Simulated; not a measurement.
# Ti3Si: scans of the energy surface, part 2 of 2

This session takes Ti3Si and sets out to measure how stiffly atom 1 (Ti) is held and map the energy as every Ti atom is pushed off its site.

DFT PBEsol, scalar-relativistic, plane waves, PAW. The steps go on from the part before.

### 6 At x = -0.100 Å

The input, input.yaml:

```yaml
crystal:
  lattice:
    - [5.5838061708, 0.0, 0.0]
    - [-2.7919030854, 4.8357179938, 0.0]
    - [0.0, 0.0, 4.4732147126]
  atoms:
    - { symbol: Ti, position: [0.3328362056, 0.1509085135, 0.75] }
    - { symbol: Ti, position: [0.8284120341, 0.1715879659, 0.75] }
    - { symbol: Ti, position: [0.8284120341, 0.6568240682, 0.75] }
    - { symbol: Ti, position: [0.6568240682, 0.8284120341, 0.25] }
    - { symbol: Ti, position: [0.1715879659, 0.8284120341, 0.25] }
    - { symbol: Ti, position: [0.1715879659, 0.3431759318, 0.25] }
    - { symbol: Si, position: [0.3333333333, 0.6666666667, 0.75] }
    - { symbol: Si, position: [0.6666666667, 0.3333333333, 0.25] }
basis:
  ecutwfc: 420
kpoints:
  mp_grid: { grid: [12, 12, 10] }
hamiltonian:
  xc: pbesol
scf:
  occupations: { method: gaussian, width: 0.15 }
output:
  forces: true
  stress: true
  eigenvalues: true
  write_density: true
  write_potential: true
  elf: true
  volumetric_format: npy
```

Launch:

```
> dft run input.yaml --threads 2 --pin off --max-ram 5120MiB --backend cpu --events-out ev --progress --plain --runs-dir out
```

Standard output:

```text
Warning: RAYON_NUM_THREADS=2 ignored (pool sized by the plan → 2); use --threads N
Engine: dft, aarch64-unknown-linux-gnu
Pseudopotentials: kind: paw
Pseudopotential: Ti, paw, valence charge 12, recommended cutoff 420 eV (normal), Ti.paw
Pseudopotential: Si, paw, valence charge 4, recommended cutoff 420 eV (normal), Si.paw
Functional definition: PBEsol
  exchange = pbesol_x
  correlation = pbesol_c
Crystal: 8 atoms, lattice volume = 120.784 Å³
Basis set: ecut = 420 eV, 2355 PW (Γ), exchange–correlation on 80×80×60 points (8 copies of the dense FFT grid, shifted against one another)
Bands: 48, of which v1, the nominal top of the filled ones, is band 40 counted from 1 (39 counted from 0)
Symmetry: 2 space group operations
Space group: Pm (ITA 6), of the structure as read, at distance tolerance 4.9e-5 Å
k-points: 444 of 1440 (time reversal used)
Non-local potential: Ti, projectors of the file, l = 0: 3, l = 1: 2, l = 2: 3, l = 3: 1
Non-local potential: Si, projectors of the file, l = 0: 2, l = 1: 2, l = 2: 2
PAW form: soft (Blöchl's): semilocal exchange-correlation on the pseudo side does not see the compensation charge
PAW frozen core: Ti, regenerated for the run's functional, and the local potential with it (the file was generated under x = pbe(κ = 0.804, μ = 0.2195149727645171), c = pbe(β = 0.06672455060314922))
PAW frozen core: Si, regenerated for the run's functional, and the local potential with it (the file was generated under x = pbe(κ = 0.804, μ = 0.2195149727645171), c = pbe(β = 0.06672455060314922))
PAW one-centre angular grid: Ti, 590 points (default); XC on 64 Gauss nodes
PAW one-centre angular grid: Si, 110 points (default); XC on 64 Gauss nodes
Initial density: superposition of atomic densities (neutral atoms: chi_scale 0, normalization atom), corrected by the library's trained network
Initial wavefunctions: pseudopotential atomic-orbital guess
Functional: x = pbesol(κ = 0.804, μ = 0.12345679012345678), c = pbesol(β = 0.046)
SCF iter   1: F=—  HF=-16090.535712 eV  |F-HF|=—  |Δ(HF+E_count)|=         —  Δρ=8.02e-3  dr2=6.22e-2  ethr=1.77e-3  ⟨swp⟩=6.3  Hψ=84285  notcnv=0
preconditioner: auto → Kerker (q_TF=auto, 2.547 Å⁻¹)  [metal: Δε(μ)=0.001 eV  Ē_g=3.779 eV  σ=0.150 eV  W_gap=0.00  n_scr=26 (ndim 8)  ℏωp=19.1 eV  f_vac=0.000  D(μ)=6.35/eV (n_scr^D=58)]
SCF iter   2: F=—  HF=-16090.516066 eV  |F-HF|=—  |Δ(HF+E_count)|=   1.96e-2  Δρ=3.61e-3  dr2=1.40e-2  ethr=7.78e-5  ⟨swp⟩=2.2  Hψ=34639  notcnv=0  defer=81
SCF iter   3: F=—  HF=-16090.512022 eV  |F-HF|=—  |Δ(HF+E_count)|=   4.04e-3  Δρ=8.55e-4  dr2=1.22e-3  ethr=1.75e-5  ⟨swp⟩=2.1  Hψ=27351  notcnv=0  defer=81
SCF iter   4: F=—  HF=-16090.511722 eV  |F-HF|=—  |Δ(HF+E_count)|=   2.99e-4  Δρ=1.52e-4  dr2=4.90e-5  ethr=1.53e-6  ⟨swp⟩=2.0  Hψ=28319  notcnv=0  defer=81
SCF iter   5: F=—  HF=-16090.511585 eV  |F-HF|=—  |Δ(HF+E_count)|=   1.37e-4  Δρ=3.67e-5  dr2=1.75e-6  ethr=6.12e-8  ⟨swp⟩=2.0  Hψ=28528  notcnv=0  defer=81
SCF iter   6: F=—  HF=-16090.511585 eV  |F-HF|=—  |Δ(HF+E_count)|=   2.16e-7  Δρ=1.24e-5  dr2=2.16e-7  ethr=2.18e-9  ⟨swp⟩=2.1  Hψ=30219  notcnv=0  defer=82
```

Run time: 4.9 min. Hardware: 2 threads of Arm Neoverse N1, shared host.

Time ran out before the run ended; nothing from it is used below.

### 7 The scan collected

| point | energy above the reference (meV/cell) | pressure (GPa) | largest force (eV/Å) |
| --- | --- | --- | --- |
| x = -0.300 Å | 378.6 | 1.1 | 2.60 |
| x = 0.200 Å | 162.3 | 0.5 | 1.65 |

### 8 Next: shifting one sublattice

Every Ti atom is moved by x along the Cartesian unit vector (0.000, 0.000, 1.000); the cell and all other atoms stay fixed. Forces below are components along that vector, summed over the moved atoms.

### 9 x = -0.300 Å

The input, input.yaml:

```yaml
crystal:
  lattice:
    - [5.5838061708, 0.0, 0.0]
    - [-2.7919030854, 4.8357179938, 0.0]
    - [0.0, 0.0, 4.4732147126]
  atoms:
    - { symbol: Ti, position: [0.3431759318, 0.1715879659, 0.6829341381] }
    - { symbol: Ti, position: [0.8284120341, 0.1715879659, 0.6829341381] }
    - { symbol: Ti, position: [0.8284120341, 0.6568240682, 0.6829341381] }
    - { symbol: Ti, position: [0.6568240682, 0.8284120341, 0.1829341381] }
    - { symbol: Ti, position: [0.1715879659, 0.8284120341, 0.1829341381] }
    - { symbol: Ti, position: [0.1715879659, 0.3431759318, 0.1829341381] }
    - { symbol: Si, position: [0.3333333333, 0.6666666667, 0.75] }
    - { symbol: Si, position: [0.6666666667, 0.3333333333, 0.25] }
basis:
  ecutwfc: 420
kpoints:
  mp_grid: { grid: [12, 12, 10] }
hamiltonian:
  xc: pbesol
scf:
  occupations: { method: gaussian, width: 0.15 }
output:
  forces: true
  stress: true
  eigenvalues: true
```

Launch:

```
> dft run input.yaml --threads 2 --pin off --max-ram 5120MiB --backend cpu --events-out ev --progress --plain --runs-dir out
```

Standard output (excerpt; [...] marks lines left out):

```text
Warning: RAYON_NUM_THREADS=2 ignored (pool sized by the plan → 2); use --threads N
[...]
[... 4 set-up lines as earlier in the session ...]
[...]
Crystal: 8 atoms, lattice volume = 120.784 Å³
Basis set: ecut = 420 eV, 2355 PW (Γ), exchange–correlation on 80×80×60 points (8 copies of the dense FFT grid, shifted against one another)
Bands: 48, of which v1, the nominal top of the filled ones, is band 40 counted from 1 (39 counted from 0)
Symmetry: 12 space group operations
Space group: P63mc (ITA 186), of the structure as read, at distance tolerance 4.9e-5 Å
k-points: 114 of 1440 (time reversal used)
[...]
SCF converged after 6 iterations
Free energy (F): -16089.776886 eV
[...]
E sigma→0 (E₀):  -16089.735903 eV
Entropy (-TS):   -0.081966 eV (-10.246 meV/atom)
Fermi energy:    14.101560 eV
[...]
--- Forces (eV/Å), atoms counted from 1 ---
  atom   1  Ti    -0.33708283    -0.19461486     0.92367751
  atom   2  Ti     0.33708283    -0.19461486     0.92367751
  atom   3  Ti    -0.00000000     0.38922973     0.92367751
  atom   4  Ti     0.33708283     0.19461486     0.92367751
  atom   5  Ti    -0.33708283     0.19461486     0.92367751
  atom   6  Ti     0.00000000    -0.38922973     0.92367751
  atom   7  Si    -0.00000000    -0.00000000    -2.77107663
  atom   8  Si     0.00000000     0.00000000    -2.77107663
[...]
--- Stress (GPa, compression-positive) ---
        1.254618       0.000000       0.000000
        0.000000       1.254618      -0.000000
       -0.000000      -0.000000       6.530489
  P = ⅓ Tr σ = 3.0132 GPa (30.132 kbar)
--- Band table (eV; the first three rows and the last of 114) ---
[...]
```

It took 56 s on 2 threads of Arm Neoverse N1, shared host; peak memory 0.69 GiB.

### 10 At x = 0.225 Å

The input, input.yaml:

```yaml
crystal:
  lattice:
    - [5.5838061708, 0.0, 0.0]
    - [-2.7919030854, 4.8357179938, 0.0]
    - [0.0, 0.0, 4.4732147126]
  atoms:
    - { symbol: Ti, position: [0.3431759318, 0.1715879659, 0.8002993964] }
    - { symbol: Ti, position: [0.8284120341, 0.1715879659, 0.8002993964] }
    - { symbol: Ti, position: [0.8284120341, 0.6568240682, 0.8002993964] }
    - { symbol: Ti, position: [0.6568240682, 0.8284120341, 0.3002993964] }
    - { symbol: Ti, position: [0.1715879659, 0.8284120341, 0.3002993964] }
    - { symbol: Ti, position: [0.1715879659, 0.3431759318, 0.3002993964] }
    - { symbol: Si, position: [0.3333333333, 0.6666666667, 0.75] }
    - { symbol: Si, position: [0.6666666667, 0.3333333333, 0.25] }
basis:
  ecutwfc: 420
kpoints:
  mp_grid: { grid: [12, 12, 10] }
hamiltonian:
  xc: pbesol
scf:
  occupations: { method: gaussian, width: 0.15 }
output:
  forces: true
  stress: true
  eigenvalues: true
```

Launch:

```
> dft run input.yaml --threads 2 --pin off --max-ram 5120MiB --backend cpu --events-out ev --progress --plain --runs-dir out
```

Standard output (excerpt; [...] marks lines left out):

```text
Warning: RAYON_NUM_THREADS=2 ignored (pool sized by the plan → 2); use --threads N
[...]
[... 4 set-up lines as earlier in the session ...]
[...]
Crystal: 8 atoms, lattice volume = 120.784 Å³
Basis set: ecut = 420 eV, 2355 PW (Γ), exchange–correlation on 80×80×60 points (8 copies of the dense FFT grid, shifted against one another)
Bands: 48, of which v1, the nominal top of the filled ones, is band 40 counted from 1 (39 counted from 0)
[... 2 set-up lines as earlier in the session ...]
k-points: 114 of 1440 (time reversal used)
[...]
SCF converged after 7 iterations
Free energy (F): -16090.130113 eV
[...]
E sigma→0 (E₀):  -16090.090950 eV
Entropy (-TS):   -0.078327 eV (-9.791 meV/atom)
Fermi energy:    14.105666 eV
[...]
--- Forces (eV/Å), atoms counted from 1 ---
  atom   1  Ti    -0.18296699    -0.10563604    -0.65258115
  atom   2  Ti     0.18296699    -0.10563604    -0.65258115
  atom   3  Ti    -0.00000000     0.21127208    -0.65258115
  atom   4  Ti     0.18296699     0.10563604    -0.65258115
  atom   5  Ti    -0.18296699     0.10563604    -0.65258115
  atom   6  Ti     0.00000000    -0.21127208    -0.65258115
  atom   7  Si    -0.00000000    -0.00000000     1.95774820
  atom   8  Si     0.00000000     0.00000000     1.95774820
[...]
--- Stress (GPa, compression-positive) ---
        0.668332      -0.000000       0.000000
        0.000000       0.668332      -0.000000
        0.000000       0.000000       3.721944
  P = ⅓ Tr σ = 1.6862 GPa (16.862 kbar)
--- Band table (eV; the first three rows and the last of 114) ---
[...]
```

It took 64 s on 2 threads of Arm Neoverse N1, shared host; peak memory 0.69 GiB.

### 11 x = -0.150 Å

The input, input.yaml:

```yaml
crystal:
  lattice:
    - [5.5838061708, 0.0, 0.0]
    - [-2.7919030854, 4.8357179938, 0.0]
    - [0.0, 0.0, 4.4732147126]
  atoms:
    - { symbol: Ti, position: [0.3431759318, 0.1715879659, 0.7164670691] }
    - { symbol: Ti, position: [0.8284120341, 0.1715879659, 0.7164670691] }
    - { symbol: Ti, position: [0.8284120341, 0.6568240682, 0.7164670691] }
    - { symbol: Ti, position: [0.6568240682, 0.8284120341, 0.2164670691] }
    - { symbol: Ti, position: [0.1715879659, 0.8284120341, 0.2164670691] }
    - { symbol: Ti, position: [0.1715879659, 0.3431759318, 0.2164670691] }
    - { symbol: Si, position: [0.3333333333, 0.6666666667, 0.75] }
    - { symbol: Si, position: [0.6666666667, 0.3333333333, 0.25] }
basis:
  ecutwfc: 420
kpoints:
  mp_grid: { grid: [12, 12, 10] }
hamiltonian:
  xc: pbesol
scf:
  occupations: { method: gaussian, width: 0.15 }
output:
  forces: true
  stress: true
  eigenvalues: true
```

Launch:

```
> dft run input.yaml --threads 2 --pin off --max-ram 5120MiB --backend cpu --events-out ev --progress --plain --runs-dir out
```

Standard output (excerpt; [...] marks lines left out):

```text
Warning: RAYON_NUM_THREADS=2 ignored (pool sized by the plan → 2); use --threads N
[...]
[... 4 set-up lines as earlier in the session ...]
[...]
Crystal: 8 atoms, lattice volume = 120.784 Å³
Basis set: ecut = 420 eV, 2355 PW (Γ), exchange–correlation on 80×80×60 points (8 copies of the dense FFT grid, shifted against one another)
Bands: 48, of which v1, the nominal top of the filled ones, is band 40 counted from 1 (39 counted from 0)
[... 2 set-up lines as earlier in the session ...]
k-points: 114 of 1440 (time reversal used)
[...]
SCF converged after 7 iterations
Free energy (F): -16090.369278 eV
[...]
E sigma→0 (E₀):  -16090.331600 eV
Entropy (-TS):   -0.075355 eV (-9.419 meV/atom)
Fermi energy:    14.108518 eV
[...]
--- Forces (eV/Å), atoms counted from 1 ---
  atom   1  Ti    -0.07694057    -0.04442166     0.41521257
  atom   2  Ti     0.07694057    -0.04442166     0.41521257
  atom   3  Ti    -0.00000000     0.08884332     0.41521257
  atom   4  Ti     0.07694057     0.04442166     0.41521257
  atom   5  Ti    -0.07694057     0.04442166     0.41521257
  atom   6  Ti     0.00000000    -0.08884332     0.41521257
  atom   7  Si    -0.00000000    -0.00000000    -1.24563943
  atom   8  Si     0.00000000     0.00000000    -1.24563943
[...]
--- Stress (GPa, compression-positive) ---
        0.292525       0.000000       0.000000
        0.000000       0.292525      -0.000000
        0.000000      -0.000000       1.674293
  P = ⅓ Tr σ = 0.7531 GPa (7.531 kbar)
--- Band table (eV; the first three rows and the last of 114) ---
[...]
```

It took 60 s on 2 threads of Arm Neoverse N1, shared host; peak memory 0.69 GiB.

### 12 All points together

The scan, with free energies counted from the undisturbed cell:

| x (Å) | ΔE (meV/cell) | force on the moved atoms (eV/Å) | pressure (GPa) |
| --- | --- | --- | --- |
| -0.300 | 775.6 | 5.542 | 3.0 |
| -0.150 | 183.2 | 2.491 | 0.8 |
| 0.000 | 0.0 | 0.000 | 0.0 |
| 0.225 | 422.4 | -3.916 | 1.7 |

### 13 Summary of results

What follows sums up all 2 parts.

```
                                                                                  quantity                                       value
                                              points finished (one-atom displacement scan)                                           2
                                            costliest of them (one-atom displacement scan)              378.6 meV/cell at x = -0.300 Å
force constant along x, from the points at -0.150, 0 and 0.225 Å (shifting one sublattice)  16.93 eV/Å² for the 6 moved atoms together
```

**Reading.** One-atom displacement scan: these few points are not enough to trace the curve. Shifting one sublattice: near the site the force constant is 16.93 eV/Å² for the 6 atoms together, 2.82 on average. The step of 0.23 Å is wide, so anharmonic terms mix in. No sampled point lies below the undisturbed cell.
